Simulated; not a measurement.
# BC5: one candidate of a structure search

Aim: relax a trial structure of BC5 and see where it ends.

Method: DFT PBE, scalar-relativistic, plane waves, PAW.

## (1) The structure to begin with

It takes space group P-6m2 (No. 187, hexagonal). Conventional cell: a = 2.518 Å, b = 2.518 Å, c = 12.241 Å, α = 90.00°, β = 90.00°, γ = 120.00°. Around B (site symmetry -6m2) lie 6 C at 2.49 Å and 6 B at 2.52 Å. C (site symmetry 3m) has 3 B at 2.49 Å and 9 C at 2.52 Å as nearest neighbours. Around C (site symmetry 3m) lie 12 C at 2.51 to 2.52 Å. C (site symmetry -6m2) has 12 C at 2.51 to 2.52 Å as nearest neighbours.

As a file:

```cif
data_structure
_symmetry_space_group_name_H-M 'P-6m2'
_symmetry_Int_Tables_number 187
_cell_length_a 2.5183
_cell_length_b 2.5183
_cell_length_c 12.2406
_cell_angle_alpha 90.000
_cell_angle_beta 90.000
_cell_angle_gamma 120.000
_cell_volume 67.22
loop_
_atom_site_label
_atom_site_type_symbol
_atom_site_symmetry_multiplicity
_atom_site_Wyckoff_symbol
_atom_site_fract_x
_atom_site_fract_y
_atom_site_fract_z
_atom_site_occupancy
B1 B 1 a 0.00000 0.00000 0.00000 1
C1 C 2 i 0.66667 0.33333 0.83533 1
C2 C 2 g 0.00000 0.00000 0.66764 1
C3 C 1 f 0.66667 0.33333 0.50000 1
```

Recipe of the guess: species swapped into a database cell of MgCd5 (P-6m2, No. 187), with B on the Mg sites and C on the Cd sites. The dimensions are guesses.

## (2) Probe: one point on a coarse mesh

Input file input.yaml:

```yaml
crystal:
  lattice:
    - [2.51825227, 0.0, 0.0]
    - [-1.25912613, 2.18087044, 0.0]
    - [0.0, 0.0, 12.24057149]
  atoms:
    - { symbol: B, position: [0.0, 0.0, 0.0] }
    - { symbol: C, position: [0.66666667, 0.33333333, 0.83533365] }
    - { symbol: C, position: [0.0, 0.0, 0.66764224] }
    - { symbol: C, position: [0.66666667, 0.33333333, 0.5] }
    - { symbol: C, position: [0.0, 0.0, 0.33235776] }
    - { symbol: C, position: [0.66666667, 0.33333333, 0.16466635] }
basis:
  ecutwfc: 420
kpoints:
  mp_grid: { grid: [6, 6, 2] }
hamiltonian:
  xc: pbe
scf:
  occupations: { method: gaussian, width: 0.1 }
  lower_state_search: "off"
output:
  forces: true
  stress: true
  eigenvalues: true
```

On the command line:

```console
dft run input.yaml --threads 1 --pin off --max-ram 2560MiB --backend cpu --events-out ev --progress --plain --runs-dir out
```

Standard output, shortened:

```text
Warning: RAYON_NUM_THREADS=1 ignored (pool sized by the plan → 1); use --threads N
[...]
Pseudopotentials: kind: paw
Pseudopotential: B, paw, valence charge 3, recommended cutoff 420 eV (normal), B.paw
Pseudopotential: C, paw, valence charge 4, recommended cutoff 420 eV (normal), C.paw
Functional definition: PBE
[...]
Crystal: 6 atoms, lattice volume = 67.225 Å³
Basis set: ecut = 420 eV, 1319 PW (Γ), exchange–correlation on 36×36×180 points (8 copies of the dense FFT grid, shifted against one another)
Bands: 18, of which v1, the nominal top of the filled ones, is band 12 counted from 1 (11 counted from 0)
Symmetry: 12 space group operations
Space group: P-6m2 (ITA 187), of the structure as read, at distance tolerance 4.1e-5 Å
[...]
--- Forces (eV/Å), atoms counted from 1 ---
  atom   1  B      0.00000000     0.00000000     0.00000000
  atom   2  C     -0.00000000    -0.00000000     0.27959413
  atom   3  C      0.00000000     0.00000000     0.06412649
  atom   4  C      0.00000000    -0.00000000     0.00000000
  atom   5  C      0.00000000     0.00000000    -0.06412649
  atom   6  C      0.00000000    -0.00000000    -0.27959413
[...]
--- Stress (GPa, compression-positive) ---
      -31.513198      -0.000000       0.000000
       -0.000000     -31.513198       0.000000
        0.000000       0.000000     -30.308680
  P = ⅓ Tr σ = -31.1117 GPa (-311.117 kbar)
--- Band table (eV; the first three rows and the last of 14) ---
  k-point 0: bands = ["-9.1372", "-8.4913", "-8.0752", "-6.2636", "-5.3972", "-2.5668", "-0.2910", "3.5280", "3.7067", "8.1165", "8.5329", "8.9029", "8.9029", "9.0845", "9.0845", "9.2685", "9.2685", "9.5944"]
[...]
```

It took 1.3 s on 1 thread of Arm Neoverse V2, shared host; peak memory 0.29 GiB.

Read-out: pressure -31.1 GPa, largest force 0.28 eV/Å, gap on this mesh none (metal). A cheap, loose relaxation comes first.

## (3) Spin check on a coarse mesh

Input file input.yaml:

```yaml
crystal:
  lattice:
    - [2.51825227, 0.0, 0.0]
    - [-1.25912613, 2.18087044, 0.0]
    - [0.0, 0.0, 12.24057149]
  atoms:
    - { symbol: B, position: [0.0, 0.0, 0.0] }
    - { symbol: C, position: [0.66666667, 0.33333333, 0.83533365], spin: 1.0 }
    - { symbol: C, position: [0.0, 0.0, 0.66764224], spin: 1.0 }
    - { symbol: C, position: [0.66666667, 0.33333333, 0.5], spin: 1.0 }
    - { symbol: C, position: [0.0, 0.0, 0.33235776], spin: 1.0 }
    - { symbol: C, position: [0.66666667, 0.33333333, 0.16466635], spin: 1.0 }
basis:
  ecutwfc: 420
kpoints:
  mp_grid: { grid: [6, 6, 2] }
hamiltonian:
  xc: pbe
scf:
  occupations: { method: gaussian, width: 0.1 }
  lower_state_search: "off"
output:
  forces: true
  stress: true
  eigenvalues: true
  populations: true
magnetization:
  spin_polarized: true
```

On the command line:

```console
dft run input.yaml --threads 1 --pin off --max-ram 2560MiB --backend cpu --events-out ev --progress --plain --runs-dir out
```

Standard output, shortened:

```text
[...]
SCF converged after 26 iterations
Magnetization: 0.0000 μB (11.5000 up, 11.5000 down)
Absolute magnetization: 0.0000 μB (∫|ρ↑−ρ↓|, with the PAW one-centre terms)
Spin contamination: 0.0000 ħ² per cell (⟨S²⟩ above its minimum at these occupations)
[...]
--- Löwdin populations: 6 sites ---
  site symbol       q [e]    m [muB]
     0      B      2.9145    -0.0000
     1      C      4.0249     0.0000
     2      C      3.9901     0.0000
     3      C      3.9870     0.0000
     4      C      3.9901     0.0000
     5      C      4.0249     0.0000
  spilling = 0.002981 (of n_electrons = 23.000000)
```

Wall time 7.4 s (1 thread of Arm Neoverse V2, shared host); peak memory 0.3 GiB.

Per atom:

| atom | Löwdin electrons |
| --- | --- |
| B1 | 2.91 |
| C2 | 4.03 |
| C3 | 3.99 |
| C4 | 3.99 |
| C5 | 3.99 |
| C6 | 4.03 |

The same cell is solved with trial moments on C. The largest site moment that stays is 0.00 μB and the cell's total 0.00 μB. The workflow keeps spin only above 0.25 μB on a site, so the next run goes without spin.

(Part 1 of 3 ends here.)
